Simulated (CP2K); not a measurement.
# CdPd (P4/mmm) in CP2K: equation of state, part 2 of 2

CP2K 2026.2. Earlier steps stand in the parts before.

## 3. Single point, PBE, 16.31 Å³/atom (volume scaled by 0.98)

File cdpd_eos.inp:

```
&GLOBAL
  PROJECT cdpd_eos
  RUN_TYPE ENERGY_FORCE
  PRINT_LEVEL LOW
&END GLOBAL
&FORCE_EVAL
  METHOD QS
  STRESS_TENSOR ANALYTICAL
  &DFT
    BASIS_SET_FILE_NAME BASIS_MOLOPT_UZH
    POTENTIAL_FILE_NAME POTENTIAL_UZH
    WFN_RESTART_FILE_NAME previous-RESTART.kp
    &MGRID
      CUTOFF 500
      REL_CUTOFF 60
      NGRIDS 5
    &END MGRID
    &QS
      METHOD GPW
      EPS_DEFAULT 1.0E-10
    &END QS
    &KPOINTS
      SCHEME MONKHORST-PACK 9 9 7
      GAMMA_CENTERED T
      SYMMETRY T
      SYMMETRY_BACKEND SPGLIB
    &END KPOINTS
    &SCF
      SCF_GUESS RESTART
      EPS_SCF 1.0E-6
      MAX_SCF 100
      ADDED_MOS 13
      CHOLESKY OFF
      EPS_EIGVAL 1.0E-7
      &DIAGONALIZATION ON
        ALGORITHM STANDARD
      &END DIAGONALIZATION
      &MIXING ON
        METHOD BROYDEN_MIXING
        ALPHA 0.4
        BETA 1.5
        NBUFFER 8
      &END MIXING
      &SMEAR ON
        METHOD FERMI_DIRAC
        ELECTRONIC_TEMPERATURE [K] 580.226
      &END SMEAR
    &END SCF
    &XC
      &XC_FUNCTIONAL PBE
      &END XC_FUNCTIONAL
    &END XC
    &PRINT
      &KPOINTS ON
      &END KPOINTS
      &MULLIKEN ON
      &END MULLIKEN
      &MO ON
        ENERGIES T
        OCCUPATION_NUMBERS T
        &EACH
          QS_SCF 0
        &END EACH
        ADD_LAST NUMERIC
      &END MO
    &END PRINT
  &END DFT
  &SUBSYS
    &CELL
      A 3.0072799247 0.0000000000 0.0000000000
      B 0.0000000000 3.0072799247 0.0000000000
      C 0.0000000000 0.0000000000 3.6066301382
      PERIODIC XYZ
    &END CELL
    &COORD
      SCALED
      Cd  0.0000000000 0.0000000000 0.0000000000
      Pd  0.5000000000 0.5000000000 0.5000000000
    &END COORD
    &KIND Cd
      BASIS_SET TZVP-MOLOPT-PBE-GTH-q12
      POTENTIAL GTH-PBE-q12
    &END KIND
    &KIND Pd
      BASIS_SET TZVP-MOLOPT-PBE-GTH-q18
      POTENTIAL GTH-PBE-q18
    &END KIND
    &PRINT
      &ATOMIC_COORDINATES ON
      &END ATOMIC_COORDINATES
      &CELL ON
      &END CELL
    &END PRINT
  &END SUBSYS
  &PRINT
    &FORCES ON
    &END FORCES
    &STRESS_TENSOR ON
    &END STRESS_TENSOR
  &END PRINT
&END FORCE_EVAL
```

Potentials or basis: POTENTIAL_UZH Cd GTH-PBE-q12, Pd GTH-PBE-q18; TZVP-MOLOPT-PBE-GTH basis.

On the command line:

```sh
> OMP_NUM_THREADS=1 cp2k.psmp -i cdpd_eos.inp -o cdpd_eos.out
```

cdpd_eos.out:

```text

 CP2K| version string:                                       CP2K version 2026.2
 CP2K| Input file name                                              cdpd_eos.inp

 GLOBAL| Force Environment number                                              1
 GLOBAL| Basis set file name                                    BASIS_MOLOPT_UZH
 GLOBAL| Potential file name                                       POTENTIAL_UZH
 GLOBAL| MM Potential file name                                     MM_POTENTIAL
 GLOBAL| Coordinate file name                                      __STD_INPUT__
 GLOBAL| Method name                                                        CP2K
 GLOBAL| Project name                                                   cdpd_eos
 GLOBAL| Run type                                                   ENERGY_FORCE
 GLOBAL| FFT library                                                       FFTW3
[... 6 lines left out ...]
 GLOBAL| Total number of message passing processes                             1
 GLOBAL| Number of threads for this process                                    1
 GLOBAL| CPU model name                                 Intel(R) Xeon(R) 6975P-C

 CELL| Volume [angstrom^3]:                                            32.617398
 CELL| Vector a [angstrom]:       3.007     0.000     0.000   |a| =     3.007280
 CELL| Vector b [angstrom]:       0.000     3.007     0.000   |b| =     3.007280
 CELL| Vector c [angstrom]:       0.000     0.000     3.607   |c| =     3.606630
 CELL| Angle (b,c), alpha [degree]:                                    90.000000
 CELL| Angle (a,c), beta  [degree]:                                    90.000000
 CELL| Angle (a,b), gamma [degree]:                                    90.000000
 CELL| Numerically orthorhombic:                                             YES
 CELL| Periodicity                                                           XYZ

 CELL_REF| Volume [angstrom^3]:                                        32.617398
 CELL_REF| Vector a [angstrom     3.007     0.000     0.000   |a| =     3.007280
 CELL_REF| Vector b [angstrom     0.000     3.007     0.000   |b| =     3.007280
 CELL_REF| Vector c [angstrom     0.000     0.000     3.607   |c| =     3.606630
 CELL_REF| Angle (b,c), alpha [degree]:                                90.000000
 CELL_REF| Angle (a,c), beta  [degree]:                                90.000000
 CELL_REF| Angle (a,b), gamma [degree]:                                90.000000
 CELL_REF| Numerically orthorhombic:                                         YES
 CELL_REF| Periodicity                                                       XYZ

[... 8 lines left out ...]
 TOTAL NUMBERS AND MAXIMUM NUMBERS

[... 128 lines left out ...]

  *** SCF run converged in    17 steps ***

  Electronic density on regular grids:        -30.0000001353       -0.0000001353
  Core density on regular grids:               29.9999999980       -0.0000000020
  Total charge density on r-space grids:       -0.0000001374
  Total charge density g-space grids:          -0.0000001374

  Overlap energy of the core charge distribution:               0.00000000002009
  Self energy of the core charge distribution:               -295.01529706367290
  Core Hamiltonian energy:                                     77.23769763493382
  Hartree energy:                                              64.34590788532323
  Exchange-correlation energy:                                -19.31922182127390
  Electronic entropic energy:                                  -0.00014043456913
  Fermi energy:                                                 0.44364060646908

  Total energy:                                              -172.75105379925634
  Total energy (extrapolated to T->0):                       -172.75098358197178

 MO| EIGENVALUES AND OCCUPATION NUMBERS FOR K POINT 1
 MO|
 MO|  Index      Eigenvalue [a.u.]        Eigenvalue [eV]             Occupation
 MO|      1              -2.651606             -72.153856               2.000000
 MO|      2              -1.398431             -38.053238               2.000000
 MO|      3              -1.398405             -38.052543               2.000000
 MO|      4              -1.398403             -38.052480               2.000000
 MO|      5               0.097273               2.646939               2.000000
 MO|      6               0.107345               2.921011               2.000000
[... 462 lines left out ...]
 MO|     27               1.421752              38.687846               0.000000
 MO|     28               1.480897              40.297245               0.000000
 MO| Sum:                                                              30.000035
 MO| E(Fermi):            0.443641 a.u.         12.072075 eV

 [... the levels of further k-points ...]

 !-----------------------------------------------------------------------------!
                     Mulliken Population Analysis

 #  Atom  Element  Kind  Atomic population                           Net charge
       1     Cd       1         11.899929                              0.100071
       2     Pd       2         18.100071                             -0.100071
 # Total charge                             30.000000                  0.000000

 !-----------------------------------------------------------------------------!

 ENERGY| Total FORCE_EVAL ( QS ) energy [hartree]           -172.751053605934999

 FORCES| Atomic forces [hartree/bohr]
 FORCES|   Atom     x               y               z               |f|
 FORCES|      1 -1.69588900E-10  1.85463606E-11 -2.53577673E-11   1.72474285E-10
 FORCES|      2  1.35821582E-10 -5.22928225E-11 -6.36599735E-11   1.58854127E-10
 FORCES| Sum    -3.37673182E-11 -3.37464619E-11 -8.90177409E-11
 FORCES| Total atomic force                                       1.01010958E-10

 STRESS| Analytical stress tensor [bar]
 STRESS|                        x                   y                   z
 STRESS|      x        1.06435836338E+05  -1.70057459134E-03   1.23159536772E-05
 STRESS|      y       -1.70057459134E-03   1.06435836338E+05   1.23854907975E-05
 STRESS|      z        1.23159536772E-05   1.23854907975E-05   1.19482390635E+05
 STRESS| 1/3 Trace                                             1.10784687771E+05
 STRESS| Determinant                                           1.35356668799E+15

 STRESS| Eigenvectors and eigenvalues of the analytical stress tensor [bar]
 STRESS|                        1                   2                   3
 STRESS| Eigenvalues   1.06435834638E+05   1.06435838039E+05   1.19482390635E+05
 STRESS|      x           0.707110730805     -0.707102831546      0.000000000944
 STRESS|      y           0.707102831546      0.707110730805      0.000000000949
 STRESS|      z          -0.000000001339     -0.000000000004      1.000000000000
```

Results:

```
Free energy            : -4700.7952 eV
Pressure               : 11.1 GPa
Band gap on the k mesh : none (metal or under the smearing width)
Mulliken charges       : Cd +0.10; Pd -0.10 e
```

Caveat: Mulliken charges move with the basis; the basis of atomic orbitals isn't converged, which shifts pressures, moduli and gaps.

## 4. Single point, PBE, 16.97 Å³/atom (volume scaled by 1.02)

Changes to cdpd_eos.inp since step 3:

```diff
@@ -69,5 +69,5 @@
     &CELL
-      A 3.0072799247 0.0000000000 0.0000000000
-      B 0.0000000000 3.0072799247 0.0000000000
-      C 0.0000000000 0.0000000000 3.6066301382
+      A 3.0476509155 0.0000000000 0.0000000000
+      B 0.0000000000 3.0476509155 0.0000000000
+      C 0.0000000000 0.0000000000 3.6550470584
       PERIODIC XYZ
```

On the command line:

```sh
> OMP_NUM_THREADS=1 cp2k.psmp -i cdpd_eos.inp -o cdpd_eos.out
```

It converged, with:

| Quantity | Value |
| --- | --- |
| Free energy | -4700.8607 eV |
| Pressure | 4.9 GPa |
| Band gap on the k mesh | none (metal or under the smearing width) |
| Mulliken charges | Cd +0.12; Pd -0.12 e |

Caveat: Mulliken charges move with the basis; the basis of atomic orbitals isn't converged, which shifts pressures, moduli and gaps.

## 5. Single point, PBE, 15.98 Å³/atom (volume scaled by 0.96)

Changes to cdpd_eos.inp since step 4:

```diff
@@ -69,5 +69,5 @@
     &CELL
-      A 3.0476509155 0.0000000000 0.0000000000
-      B 0.0000000000 3.0476509155 0.0000000000
-      C 0.0000000000 0.0000000000 3.6550470584
+      A 2.9866814705 0.0000000000 0.0000000000
+      B 0.0000000000 2.9866814705 0.0000000000
+      C 0.0000000000 0.0000000000 3.5819264168
       PERIODIC XYZ
```

On the command line:

```sh
> OMP_NUM_THREADS=1 cp2k.psmp -i cdpd_eos.inp -o cdpd_eos.out
```

Results (log left out):

| Quantity | Value |
| --- | --- |
| Free energy | -4700.7417 eV |
| Pressure | 14.8 GPa |
| Band gap on the k mesh | none (metal or under the smearing width) |
| Mulliken charges | Cd +0.09; Pd -0.09 e |

Caveat: Mulliken charges move with the basis; the basis of atomic orbitals isn't converged, which shifts pressures, moduli and gaps.

## 6. Single point, PBE, 17.31 Å³/atom (volume scaled by 1.04)

Changes to cdpd_eos.inp since step 5:

```diff
@@ -69,5 +69,5 @@
     &CELL
-      A 2.9866814705 0.0000000000 0.0000000000
-      B 0.0000000000 2.9866814705 0.0000000000
-      C 0.0000000000 0.0000000000 3.5819264168
+      A 3.0674414110 0.0000000000 0.0000000000
+      B 0.0000000000 3.0674414110 0.0000000000
+      C 0.0000000000 0.0000000000 3.6787817953
       PERIODIC XYZ
```

Potentials or basis: POTENTIAL_UZH Cd GTH-PBE-q12, Pd GTH-PBE-q18; TZVP-MOLOPT-PBE-GTH basis.

On the command line:

```sh
> OMP_NUM_THREADS=1 cp2k.psmp -i cdpd_eos.inp -o cdpd_eos.out
```

The run converged. Its results:

```yaml
Free_energy: -4700.8757 eV
Pressure: 2.4 GPa
Band_gap_on_the_k_mesh: none (metal or under the smearing width)
Mulliken_charges: Cd +0.14; Pd -0.14 e
```

Caveat: Mulliken charges move with the basis; the basis of atomic orbitals isn't converged, which shifts pressures, moduli and gaps.

## 7. Single point, PBE, 15.64 Å³/atom (volume scaled by 0.94)

Changes to cdpd_eos.inp since step 6:

```diff
@@ -69,5 +69,5 @@
     &CELL
-      A 3.0674414110 0.0000000000 0.0000000000
-      B 0.0000000000 3.0674414110 0.0000000000
-      C 0.0000000000 0.0000000000 3.6787817953
+      A 2.9657949027 0.0000000000 0.0000000000
+      B 0.0000000000 2.9657949027 0.0000000000
+      C 0.0000000000 0.0000000000 3.5568771607
       PERIODIC XYZ
```

On the command line:

```sh
> OMP_NUM_THREADS=1 cp2k.psmp -i cdpd_eos.inp -o cdpd_eos.out
```

Results (log left out):

- Free energy: -4700.6719 eV
- Pressure: 18.9 GPa
- Band gap on the k mesh: none (metal or under the smearing width)
- Mulliken charges: Cd +0.08; Pd -0.08 e

Caveat: Mulliken charges move with the basis; the basis of atomic orbitals isn't converged, which shifts pressures, moduli and gaps.

## 8. Single point, PBE, 17.64 Å³/atom (volume scaled by 1.06)

Changes to cdpd_eos.inp since step 7:

```diff
@@ -69,5 +69,5 @@
     &CELL
-      A 2.9657949027 0.0000000000 0.0000000000
-      B 0.0000000000 2.9657949027 0.0000000000
-      C 0.0000000000 0.0000000000 3.5568771607
+      A 3.0869797812 0.0000000000 0.0000000000
+      B 0.0000000000 3.0869797812 0.0000000000
+      C 0.0000000000 0.0000000000 3.7022141582
       PERIODIC XYZ
```

On the command line:

```sh
> OMP_NUM_THREADS=1 cp2k.psmp -i cdpd_eos.inp -o cdpd_eos.out
```

Results (log left out):

| Item | Value |
| --- | --- |
| Free energy | -4700.8807 eV |
| Pressure | 0.1 GPa |
| Band gap on the k mesh | none (metal or under the smearing width) |
| Mulliken charges | Cd +0.15; Pd -0.15 e |

Caveat: Mulliken charges move with the basis; the basis of atomic orbitals isn't converged, which shifts pressures, moduli and gaps.

## 9. Equation of state, PBE

Potentials or basis: POTENTIAL_UZH Cd GTH-PBE-q12, Pd GTH-PBE-q18; TZVP-MOLOPT-PBE-GTH basis.

This step only gathers the single runs of the series.

What came out:

| Quantity | Value |
| --- | --- |
| Equilibrium volume | 17.65 Å³/atom (rough: see the caveat) |
| Bulk modulus at fixed shape and positions | 113 GPa (rough) |

Energy against volume, from the lowest point:
| volume (Å³/atom) | energy (meV/atom) |
| --- | --- |
| 15.643 | 104.37 |
| 15.976 | 69.47 |
| 16.309 | 42.71 |
| 16.642 | 23.15 |
| 16.974 | 9.98 |
| 17.307 | 2.48 |
| 17.640 | 0.00 |

Caveat: the minimum lies near or beyond the end of the volumes run; the cell was scaled at fixed shape and fractional positions, which overstates the stiffness of a crystal with free parameters, most of all of layers and chains; the basis of atomic orbitals isn't converged, which shifts pressures, moduli and gaps.
